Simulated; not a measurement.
# LiTi2O4: one candidate structure, part 2 of 3

Aim: relax LiTi2O4 from this start, structure reported for this formula (Fd-3m, No. 227), and see where it ends.

DFT r2SCAN, scalar-relativistic, plane waves, PAW. Earlier steps stand in the parts before.

**3. A loose first relaxation**

input.yaml reads:

```yaml
crystal:
  lattice:
    - [0.0, 4.1955, 4.1955]
    - [4.1955, 0.0, 4.1955]
    - [4.1955, 4.1955, 0.0]
  atoms:
    - { symbol: Li, position: [0.5, 0.5, 0.5] }
    - { symbol: Li, position: [0.75, 0.75, 0.75] }
    - { symbol: Ti, position: [0.125, 0.125, 0.125], spin: 0.21 }
    - { symbol: Ti, position: [0.625, 0.125, 0.125], spin: 0.21 }
    - { symbol: Ti, position: [0.125, 0.125, 0.625], spin: 0.21 }
    - { symbol: Ti, position: [0.125, 0.625, 0.125], spin: 0.21 }
    - { symbol: O, position: [0.89, 0.89, 0.89] }
    - { symbol: O, position: [0.92, 0.36, 0.36] }
    - { symbol: O, position: [0.89, 0.89, 0.33] }
    - { symbol: O, position: [0.36, 0.92, 0.36] }
    - { symbol: O, position: [0.33, 0.89, 0.89] }
    - { symbol: O, position: [0.36, 0.36, 0.36] }
    - { symbol: O, position: [0.89, 0.33, 0.89] }
    - { symbol: O, position: [0.36, 0.36, 0.92] }
basis:
  ecutwfc: 500
kpoints:
  mp_grid: { grid: [4, 4, 4] }
hamiltonian:
  xc: r2scan
scf:
  occupations: { method: gaussian, width: 0.1 }
  lower_state_search: "off"
output:
  forces: true
  stress: true
  eigenvalues: true
  populations: true
magnetization:
  spin_polarized: true
relax:
  adjacent_minimum: "off"
  f_tol: 0.04
  max_steps: 70
  cell: { stress_tol: 0.4 }
```

Run with:

```bash
dft run input.yaml --threads 1 --pin off --max-ram 2560MiB --backend cpu --events-out ev --progress --plain --runs-dir out
```

Log:

```text
Warning: RAYON_NUM_THREADS=1 ignored (pool sized by the plan → 1); use --threads N
Engine: dft, aarch64-unknown-linux-gnu
Pseudopotentials: kind: paw
Pseudopotential: Li, paw, valence charge 3, recommended cutoff 500 eV (meta_gga), Li.paw
Pseudopotential: Ti, paw, valence charge 12, recommended cutoff 500 eV (meta_gga), Ti.paw
Pseudopotential: O, paw, valence charge 6, recommended cutoff 500 eV (meta_gga), O.paw
Functional definition: r2SCAN
  parameter k0 = 0.174
  parameter k1 = 0.065
  parameter a1 = 4.9479
  exchange = r2scan_x(k0 = k0, k1 = k1, a1 = a1)
  correlation = r2scan_c
Crystal: 14 atoms, lattice volume = 147.700 Å³
Basis set: ecut = 500 eV, 3719 PW (Γ), exchange–correlation on 180×180×180 points (64 copies of the dense FFT grid, shifted against one another)
Bands: 66, of which v1, the nominal top of the filled ones, is band 51 counted from 1 (50 counted from 0)
Symmetry: 48 space group operations
Space group: Fd-3m (ITA 227), of the structure as read, at distance tolerance 5.3e-5 Å
Magnetic group: BNS 227.128 (UNI 1630), of the structure as read, at distance tolerance 5.3e-5 Å
k-points: 8 of 64
Non-local potential: Li, projectors of the file, l = 0: 3, l = 1: 2, l = 2: 1
Non-local potential: Ti, projectors of the file, l = 0: 3, l = 1: 2, l = 2: 3, l = 3: 1
Non-local potential: O, projectors of the file, l = 0: 2, l = 1: 2, l = 2: 1
PAW form: soft (Blöchl's): semilocal exchange-correlation on the pseudo side does not see the compensation charge
PAW frozen core: Ti, regenerated for the run's functional (the file was generated under x = pbe(κ = 0.804, μ = 0.2195149727645171), c = pbe(β = 0.06672455060314922))
PAW frozen core: O, regenerated for the run's functional (the file was generated under x = pbe(κ = 0.804, μ = 0.2195149727645171), c = pbe(β = 0.06672455060314922))
PAW one-centre angular grid: Li, 302 points (default); XC on 327 of its mesh's 2665 points in the sphere
PAW one-centre angular grid: Ti, 590 points (default); XC on 160 Gauss nodes
PAW one-centre angular grid: O, 302 points (default); XC on 160 Gauss nodes
Initial density: superposition of atomic densities (chi_scale 0.1, normalization cell, long waves kept (reshape's long-wave potential 0.04 eV rms))
Starting moments: Σ|m| = 0.84 μB on 4 of 14 sites
Initial wavefunctions: pseudopotential atomic-orbital guess
Functional: x = r2scan, c = r2scan; τ floored in thin density (d = 2e-4 eV/Å³)
SCF iter   1: F=-14997.152686 eV  HF=-14998.508796 eV  |F-HF|=1.36e0  |Δ(HF+E_count)|=         —  Δρ=2.86e-2 (↑2.62e-2 ↓2.86e-2)  dr2=5.66e0  dr2_τ=2.40e-1  dr2_m=1.87e-2  M=0.644 μB ∫|m|=0.711 μB  β_m=0.30  ethr=3.10e-3  ⟨swp⟩=5.9  Hψ=4073  notcnv=0
preconditioner: auto → Kerker (q_TF=auto, 2.565 Å⁻¹)  [metal: Δε(μ)=0.012 eV  Ē_g=10.958 eV  σ=0.100 eV  W_gap=0.07  n_scr=50 (ndim 8)  ℏωp=24.8 eV  f_vac=0.000  D(μ)=5.98/eV (n_scr^D=58)]
spin=Collinear: Kerker preconditioning applied to the charge; magnetization (m = ρ↑ − ρ↓) channel mixes plain (no charge-response kernel on spin).
SCF iter   2: F=-14997.847058 eV  HF=-14998.776662 eV  |F-HF|=9.30e-1  |Δ(HF+E_count)|=   2.68e-1  Δρ=2.18e-2 (↑2.07e-2 ↓2.18e-2)  dr2=3.65e0  dr2_τ=2.26e-2  dr2_m=8.79e-3  M=0.712 μB ∫|m|=0.762 μB  β_m=0.30  ethr=3.10e-3  ⟨swp⟩=2.0  Hψ=1406  notcnv=0  defer=104  κ⁻¹=1.0e0(r=1)
SCF iter   3: F=-14998.766515 eV  HF=-14998.906013 eV  |F-HF|=1.39e-1  |Δ(HF+E_count)|=   1.29e-1  Δρ=1.03e-2 (↑1.03e-2 ↓1.01e-2)  dr2=5.80e-1  dr2_τ=1.51e-2  dr2_m=5.15e-3  M=0.733 μB ∫|m|=0.775 μB  β_m=0.30  ethr=3.10e-3  ⟨swp⟩=2.1  Hψ=1682  notcnv=0  defer=104  κ⁻¹=1.4e-3(r=2)
SCF iter   4: F=-14998.880639 eV  HF=-14998.961330 eV  |F-HF|=8.07e-2  |Δ(HF+E_count)|=   5.53e-2  Δρ=7.24e-3 (↑7.24e-3 ↓6.99e-3)  dr2=3.43e-1  dr2_τ=3.91e-3  dr2_m=3.07e-3  M=0.774 μB ∫|m|=0.809 μB  β_m=0.30  ethr=5.69e-4  ⟨swp⟩=1.0  Hψ=1016  notcnv=0  defer=104  κ⁻¹=1.4e-3(r=3)
SCF iter   5: F=-14998.964907 eV  HF=-14998.957894 eV  |F-HF|=7.01e-3  |Δ(HF+E_count)|=   3.44e-3  Δρ=4.12e-3 (↑4.12e-3 ↓3.73e-3)  dr2=7.58e-2  dr2_τ=2.25e-3  dr2_m=2.13e-3  M=0.813 μB ∫|m|=0.847 μB  β_m=1.00  ethr=3.36e-4  ⟨swp⟩=2.0  Hψ=1593  notcnv=0  defer=104  κ⁻¹=7.0e-4(r=4)
SCF iter   6: F=-14998.968204 eV  HF=-14998.978030 eV  |F-HF|=9.83e-3  |Δ(HF+E_count)|=   2.01e-2  Δρ=2.58e-3 (↑2.58e-3 ↓2.04e-3)  dr2=3.36e-2  dr2_τ=4.65e-4  dr2_m=1.76e-3  M=0.919 μB ∫|m|=0.956 μB  β_m=1.00  ethr=7.43e-5  ⟨swp⟩=2.1  Hψ=1641  notcnv=0  defer=110  κ⁻¹=4.0e-5(r=5)
SCF iter   7: F=-14998.977322 eV  HF=-14998.980372 eV  |F-HF|=3.05e-3  |Δ(HF+E_count)|=   2.34e-3  Δρ=1.99e-3 (↑1.99e-3 ↓1.15e-3)  dr2=1.19e-2  dr2_τ=1.22e-4  dr2_m=8.32e-4  M=0.989 μB ∫|m|=1.030 μB  β_m=1.00  ethr=3.30e-5  ⟨swp⟩=2.0  Hψ=1378  notcnv=0  defer=110  κ⁻¹=7.3e-6(r=6)
SCF iter   8: F=-14998.983106 eV  HF=-14998.981717 eV  |F-HF|=1.39e-3  |Δ(HF+E_count)|=   1.34e-3  Δρ=1.05e-3 (↑6.63e-4 ↓1.05e-3)  dr2=2.76e-3  dr2_τ=1.55e-4  dr2_m=2.85e-4  M=1.031 μB ∫|m|=1.076 μB  β_m=1.00  ethr=1.16e-5  ⟨swp⟩=2.0  Hψ=1860  notcnv=0  defer=110  κ⁻¹=4.1e-6(r=7)
SCF iter   9: F=-14998.985267 eV  HF=-14998.982999 eV  |F-HF|=2.27e-3  |Δ(HF+E_count)|=   1.28e-3  Δρ=4.12e-4 (↑4.12e-4 ↓3.21e-4)  dr2=1.07e-4  dr2_τ=2.78e-5  dr2_m=1.43e-4  M=1.058 μB ∫|m|=1.106 μB  β_m=1.20  ethr=2.70e-6  ⟨swp⟩=2.0  Hψ=1904  notcnv=0  defer=110
Mixer restart at iter 9: flushing history
spin-set hold released at iteration 9 (site moments contracting): the magnetisation degrees of freedom join the quasi-Newton model from the next iteration; the mixer history was flushed
SCF iter  10: F=-14998.985565 eV  HF=-14998.983778 eV  |F-HF|=1.79e-3  |Δ(HF+E_count)|=   7.79e-4  Δρ=2.17e-4 (↑2.17e-4 ↓1.87e-4)  dr2=6.40e-5  dr2_τ=3.98e-6  dr2_m=3.53e-5  M=1.076 μB ∫|m|=1.128 μB  β_m=1.20  ethr=1.05e-7  ⟨swp⟩=2.0  Hψ=1819  notcnv=0  defer=110  κ⁻¹=1.0e0(r=1)
SCF iter  11: F=-14998.985930 eV  HF=-14998.985126 eV  |F-HF|=8.04e-4  |Δ(HF+E_count)|=   1.35e-3  Δρ=9.83e-5 (↑9.83e-5 ↓9.83e-5)  dr2=2.93e-5  dr2_τ=7.12e-7  dr2_m=6.72e-6  M=1.095 μB ∫|m|=1.151 μB  β_m=1.20  ethr=6.28e-8  ⟨swp⟩=2.0  Hψ=1863  notcnv=0  defer=104  κ⁻¹=1.1e-1(r=2)
SCF iter  12: F=-14998.986047 eV  HF=-14998.985951 eV  |F-HF|=9.57e-5  |Δ(HF+E_count)|=   8.25e-4  Δρ=3.52e-5 (↑3.21e-5 ↓3.52e-5)  dr2=9.09e-6  dr2_τ=7.78e-8  dr2_m=1.53e-7  M=1.113 μB ∫|m|=1.175 μB  β_m=1.20  ethr=2.87e-8  ⟨swp⟩=2.6  Hψ=1793  notcnv=0  defer=104  κ⁻¹=1.6e-2(r=3)
SCF iter  13: F=-14998.986061 eV  HF=-14998.986060 eV  |F-HF|=7.76e-7  |Δ(HF+E_count)|=   1.09e-4  Δρ=2.46e-5 (↑2.46e-5 ↓2.33e-5)  dr2=4.20e-6  dr2_τ=3.05e-8  dr2_m=7.92e-8  M=1.121 μB ∫|m|=1.185 μB  β_m=1.20  ethr=8.91e-9  ⟨swp⟩=2.1  Hψ=1836  notcnv=0  defer=104  κ⁻¹=2.0e-3(r=4)
SCF iter  14: F=-14998.986059 eV  HF=-14998.986042 eV  |F-HF|=1.67e-5  |Δ(HF+E_count)|=   1.80e-5  Δρ=2.94e-5 (↑2.70e-5 ↓2.94e-5)  dr2=9.66e-7  dr2_τ=5.39e-8  dr2_m=8.63e-7  M=1.126 μB ∫|m|=1.192 μB  β_m=1.20  ethr=4.12e-9  ⟨swp⟩=2.0  Hψ=1773  notcnv=0  defer=104  κ⁻¹=1.2e-3(r=5)
SCF iter  15: F=-14998.986061 eV  HF=-14998.986051 eV  |F-HF|=9.32e-6  |Δ(HF+E_count)|=   9.11e-6  Δρ=1.70e-5 (↑1.35e-5 ↓1.70e-5)  dr2=5.36e-7  dr2_τ=1.91e-8  dr2_m=2.11e-7  M=1.124 μB ∫|m|=1.191 μB  β_m=1.20  ethr=9.47e-10  ⟨swp⟩=2.0  Hψ=1755  notcnv=0  defer=104  κ⁻¹=3.2e-4(r=6)
SCF iter  16: F=-14998.986063 eV  HF=-14998.986061 eV  |F-HF|=1.84e-6  |Δ(HF+E_count)|=   9.22e-6  Δρ=3.80e-6 (↑3.80e-6 ↓2.95e-6)  dr2=4.99e-8  dr2_τ=1.17e-9  dr2_m=2.75e-9  M=1.122 μB ∫|m|=1.188 μB  β_m=1.20  ethr=9.80e-11  ⟨swp⟩=9.1  Hψ=4891  notcnv=0  κ⁻¹=3.4e-5(r=7)
SCF iter  17: F=-14998.986063 eV  HF=-14998.986062 eV  |F-HF|=5.27e-7  |Δ(HF+E_count)|=   1.51e-6  Δρ=3.52e-6 (↑3.52e-6 ↓2.64e-6)  dr2=2.73e-8  dr2_τ=7.69e-10  dr2_m=4.88e-9  M=1.122 μB ∫|m|=1.188 μB  β_m=1.20  ethr=4.89e-11  ⟨swp⟩=4.2  Hψ=3089  notcnv=0  κ⁻¹=3.2e-5(r=8)
SCF iter  18: F=-14998.986063 eV  HF=-14998.986063 eV  |F-HF|=5.61e-8  |Δ(HF+E_count)|=   5.68e-7  Δρ=1.68e-6 (↑1.48e-6 ↓1.68e-6)  dr2=7.56e-9  dr2_τ=2.24e-10  dr2_m=2.18e-10  M=1.121 μB ∫|m|=1.187 μB  ethr=2.68e-11  ⟨swp⟩=5.0  Hψ=3692  notcnv=0
SCF 1 converged in 18 iterations: F = -14998.986063 eV  dr2 = 7.56e-9
relax step   1: F+E_penalty+E_count = -14998.98606283 eV  Δ(F+E_penalty+E_count) = +0.000e0 eV  max|allowed force component| = 5.143e-1 eV/Å  Δτ_max = 0.0000 Å  P = +3.956 GPa  Ω = 147.700 Å³  (18 SCF iters, dr2 threshold 1.00e-7 eV, accepted)
[... 18 lines left out ...]
relax step   2: F+E_penalty+E_count = -14999.10769834 eV  Δ(F+E_penalty+E_count) = -1.216e-1 eV  max|allowed force component| = 1.179e-1 eV/Å  Δτ_max = 0.0289 Å  P = +1.000 GPa  Ω = 147.405 Å³  energy of the carried Pulay correction = +1.707e-4 eV  (9 SCF iters, dr2 threshold 1.40e-6 eV, accepted)
[... 13 lines left out ...]
relax step   3: F+E_penalty+E_count = -14999.11459788 eV  Δ(F+E_penalty+E_count) = -6.900e-3 eV  max|allowed force component| = 3.135e-3 eV/Å  Δτ_max = 0.0082 Å  P = +0.060 GPa  Ω = 147.428 Å³  energy of the carried Pulay correction = +1.576e-4 eV  (8 SCF iters, dr2 threshold 1.40e-6 eV, accepted)
[... 11 lines left out ...]
relax step   4: F+E_penalty+E_count = -14999.11451576 eV  Δ(F+E_penalty+E_count) = +8.212e-5 eV  max|allowed force component| = 3.024e-3 eV/Å  Δτ_max = 0.0000 Å  P = +0.059 GPa  Ω = 147.428 Å³  stress off target by 5.93e-2 GPa  SCF on the basis re-selected at this cell (its energy is not comparable with the rows above)  (6 SCF iters)
basis re-selected at this cell: Δ(F+E_penalty+E_count) = +8.212e-5 eV, ΔP = -0.001 GPa vs the last step (what re-selecting the basis moved, of the pressure what is left beyond the Pulay correction that the steps carried, after the strain that the cell walked since its last selection, with what the two solves' SCF thresholds leave and, on support functions, any second-order correction that the steps lacked; it is no measure of the basis error at this ecutwfc). This SCF's stress stands 5.93e-2 GPa from its target on what of the cell is left free (relax.cell.stress_tol is 4.00e-1 GPa) and its largest allowed force component is 3.02e-3 eV/Å (relax.f_tol is 4.00e-2 eV/Å): within both
SCF converged after 6 iterations
Stability not checked: this state was not tested for a lower state beside it, because the mixer in use, unlike msr1, does not test its closes by its own steps (another_mixer; see scf.mixing.algorithm and scf.lower_state_search)
Magnetization: 1.1544 μB (51.5772 up, 50.4228 down)
Absolute magnetization: 1.2201 μB (∫|ρ↑−ρ↓|, with the PAW one-centre terms)
Spin contamination: 0.0033 ħ² per cell (⟨S²⟩ above its minimum at these occupations)
Per-site moments (μB) at R_I (Å): [(-0.0001812167459551167, 0.8235304242763012), (-0.0001812167459551645, 0.8235304242763006), (0.20011114902012853, 0.8239726583253439), (0.20011114902012844, 0.8239726583253437), (0.2001111490201285, 0.8239726583253437), (0.20011114902012858, 0.8239726583253437), (-0.0002852890759928011, 0.8235304242763006), (-0.0002852890759930375, 0.8235304242763024), (-0.00028528907599312145, 0.8235304242763019), (-0.0002852890759929846, 0.8235304242763024), (-0.0002852890759929341, 0.8235304242763019), (-0.0002852890759932223, 0.8235304242763012), (-0.00028528907599297665, 0.8235304242763019), (-0.0002852890759929478, 0.8235304242763024)]
Free energy (F): -14999.114516 eV
Harris-Foulkes:  -14999.114516 eV  (|F-HF|=5.02e-9)
Internal energy: -14999.097360 eV  (E = F + TS)
E sigma→0 (E₀):  -14999.105938 eV
Entropy (-TS):   -0.017155 eV (-1.225 meV/atom)
Fermi energy:    10.457267 eV
--- Per-component energies (eV) ---
  E_band       = -1102.650737
  E_kinetic    = 2556.119837
  E_local      = -7775.990618  (includes V_loc(G=0)·N_el)
  E_nonlocal   = 327.375450
  E_hartree    = 3076.786703
  E_xc         = -989.462238
  E_vxc        = -1420.952515  (∫ρ·V_xc dr)
  E_paw        = -5544.056668  (= ΣΔE_a)
  E_vpaw       = -1036.620686  (= ΣTr[D̂ρ^β])
  E_aug_tail   = 0.008662  (compensation charges beyond the density's cutoff)
  E_vtau       = 93.830522  (kinetic-family band-sum trace: ∫τ·v_τ [+ j·A + Jᵃ·Aᵃ] dr)
  E_ewald      = -6648.609133
  E_core_change = -1.269356  (= ΣΔE_core)
  E_smearing   = -0.017155  (= −TS)
  E_closure    = 0.000000  (closes the sum)
  Σ components = -14999.114516   (vs F -14999.114516, Δ=0.00e0)
--- Forces (eV/Å), atoms counted from 1 ---
  atom   1  Li     0.00000000     0.00000000     0.00000000
  atom   2  Li    -0.00000000    -0.00000000    -0.00000000
  atom   3  Ti     0.00000000    -0.00000000     0.00000000
  atom   4  Ti    -0.00000000     0.00000000    -0.00000000
  atom   5  Ti    -0.00000000     0.00000000    -0.00000000
  atom   6  Ti    -0.00000000     0.00000000    -0.00000000
  atom   7  O     -0.00302418    -0.00302418    -0.00302418
  atom   8  O      0.00302418    -0.00302418    -0.00302418
  atom   9  O      0.00302418     0.00302418    -0.00302418
  atom  10  O     -0.00302418     0.00302418    -0.00302418
  atom  11  O     -0.00302418     0.00302418     0.00302418
  atom  12  O      0.00302418     0.00302418     0.00302418
  atom  13  O      0.00302418    -0.00302418     0.00302418
  atom  14  O     -0.00302418    -0.00302418     0.00302418
  max |Σ_I F_I| component: 2.47e-17 eV/Å
--- Stress (GPa, compression-positive) ---
        0.059269       0.000000       0.000000
        0.000000       0.059269       0.000000
        0.000000       0.000000       0.059269
  P = ⅓ Tr σ = 0.0593 GPa (0.593 kbar)
--- Band table (eV; the first three rows and the last of 16) ---
  k-point 0 ↑: bands = ["-50.9055", "-50.8273", "-50.8273", "-50.8273", "-36.6175", "-36.6160", "-26.7007", "-26.3061", "-26.3061", "-26.3061", "-26.0687", "-26.0687", "-25.9266", "-25.9266", "-25.9266", "-25.8896", "-25.8896", "-25.8896", "-11.5249", "-10.6496", "-10.6496", "-10.6496", "-10.0028", "-9.9340", "-9.9340", "-9.9340", "1.7670", "2.4340", "2.4340", "2.4340", "3.5719", "3.5719", "3.8638", "3.9517", "3.9517", "4.3547", "4.3547", "4.3547", "4.9909", "4.9909", "4.9909", "5.4938", "5.4938", "5.4938", "5.9160", "5.9160", "5.9160", "6.5767", "6.5767", "6.5767", "9.4231", "9.4231", "10.8827", "10.8827", "10.8827", "11.0179", "11.6599", "11.6599", "11.6599", "11.7334", "11.7334", "11.7334", "14.2023", "14.2023", "14.2023", "14.2552"]
[... 3 lines left out ...]
--- Relaxed structure (3 steps of the walk, 3 accepted, 1 SCFs on fresh bases) ---
  F+E_penalty+E_count = -14999.11451576 eV   max|allowed force component| = 3.024e-3 eV/Å   (the final SCF, on the basis selected at the relaxed cell)
  cell:  # Å, volume = 147.4276 Å³
    - [6.369215041119487e-35, 4.192916905596197, 4.192916905596197]
    - [4.192916905596197, 6.114446439474707e-34, 4.192916905596197]
    - [4.192916905596197, 4.192916905596197, 4.2036819271388605e-34]
  atoms:
    - { symbol: Li, position: [0.5, 0.5, 0.5] }
    - { symbol: Li, position: [0.7500000000000002, 0.7500000000000002, 0.7500000000000002] }
    - { symbol: Ti, position: [0.125, 0.125, 0.125] }
    - { symbol: Ti, position: [0.6250000000000001, 0.125, 0.12499999999999994] }
    - { symbol: Ti, position: [0.125, 0.125, 0.6250000000000001] }
    - { symbol: Ti, position: [0.125, 0.6250000000000001, 0.12499999999999994] }
    - { symbol: O, position: [0.8874512888938749, 0.8874512888938749, 0.8874512888938749] }
    - { symbol: O, position: [0.9123538666816249, 0.36254871110612524, 0.3625487111061252] }
    - { symbol: O, position: [0.8874512888938749, 0.8874512888938749, 0.3376461333183757] }
    - { symbol: O, position: [0.36254871110612524, 0.9123538666816249, 0.3625487111061252] }
    - { symbol: O, position: [0.3376461333183757, 0.8874512888938749, 0.8874512888938749] }
    - { symbol: O, position: [0.36254871110612524, 0.36254871110612524, 0.36254871110612524] }
    - { symbol: O, position: [0.8874512888938749, 0.3376461333183757, 0.8874512888938749] }
    - { symbol: O, position: [0.36254871110612524, 0.36254871110612524, 0.9123538666816249] }
--- Löwdin populations: 14 sites ---
  site symbol       q [e]    m [muB]
     0     Li      2.2652     0.0007
     1     Li      2.2652     0.0007
     2     Ti     10.7049     0.2924
     3     Ti     10.7049     0.2924
     4     Ti     10.7049     0.2924
     5     Ti     10.7049     0.2924
     6      O      6.7794    -0.0031
     7      O      6.7794    -0.0031
     8      O      6.7794    -0.0031
     9      O      6.7794    -0.0031
    10      O      6.7794    -0.0031
    11      O      6.7794    -0.0031
    12      O      6.7794    -0.0031
    13      O      6.7794    -0.0031
  spilling = 0.004067 (of n_electrons = 102.000000)
```

Run time: 1.9 min. Hardware: 1 thread of Arm Neoverse V2, shared host; peak memory 0.92 GiB.

The steps of the relaxation:

```
step  energy from step 1 (eV/cell)  largest force component (eV/Å)  pressure (GPa)  volume (Å³)
   1                        0.0000                          0.5143            3.96       147.70
   2                       -0.1216                          0.1179            1.00       147.41
   3                       -0.1285                          0.0031            0.06       147.43
   4                       -0.1285                          0.0030            0.06       147.43
```

Step 1 is the start. Step 4 repeats the geometry before it on a plane-wave basis chosen anew for that cell, so its energy need not be comparable with the rows above.

|  | before | after | change |
| --- | --- | --- | --- |
| a (Å) | 5.933 | 5.930 | -0.1 % |
| b (Å) | 5.933 | 5.930 | -0.1 % |
| c (Å) | 5.933 | 5.930 | -0.1 % |
| volume (Å³/atom) | 10.55 | 10.53 | -0.2 % |
| shortest distance (Å) | 1.980 | 1.996 | +0.8 % |
| space group (0.01 Å) | Fd-3m | Fd-3m | same |

Forces and stress were held to the start's 48 operations: a distortion of lower symmetry was not tested.

By site:

```csv
atom,moment in the atom's sphere (μB),Löwdin electrons
Li1,0.00,2.27
Li2,0.00,2.27
Ti3,0.20,10.70
Ti4,0.20,10.70
Ti5,0.20,10.70
Ti6,0.20,10.70
O7,0.00,6.78
O8,0.00,6.78
O9,0.00,6.78
O10,0.00,6.78
O11,0.00,6.78
O12,0.00,6.78
O13,0.00,6.78
O14,0.00,6.78
```

The Löwdin counts miss 0.42 of the 102 electrons, which the atomic orbitals do not span, so they are no charges.

(Continued in part 3 of 3.)
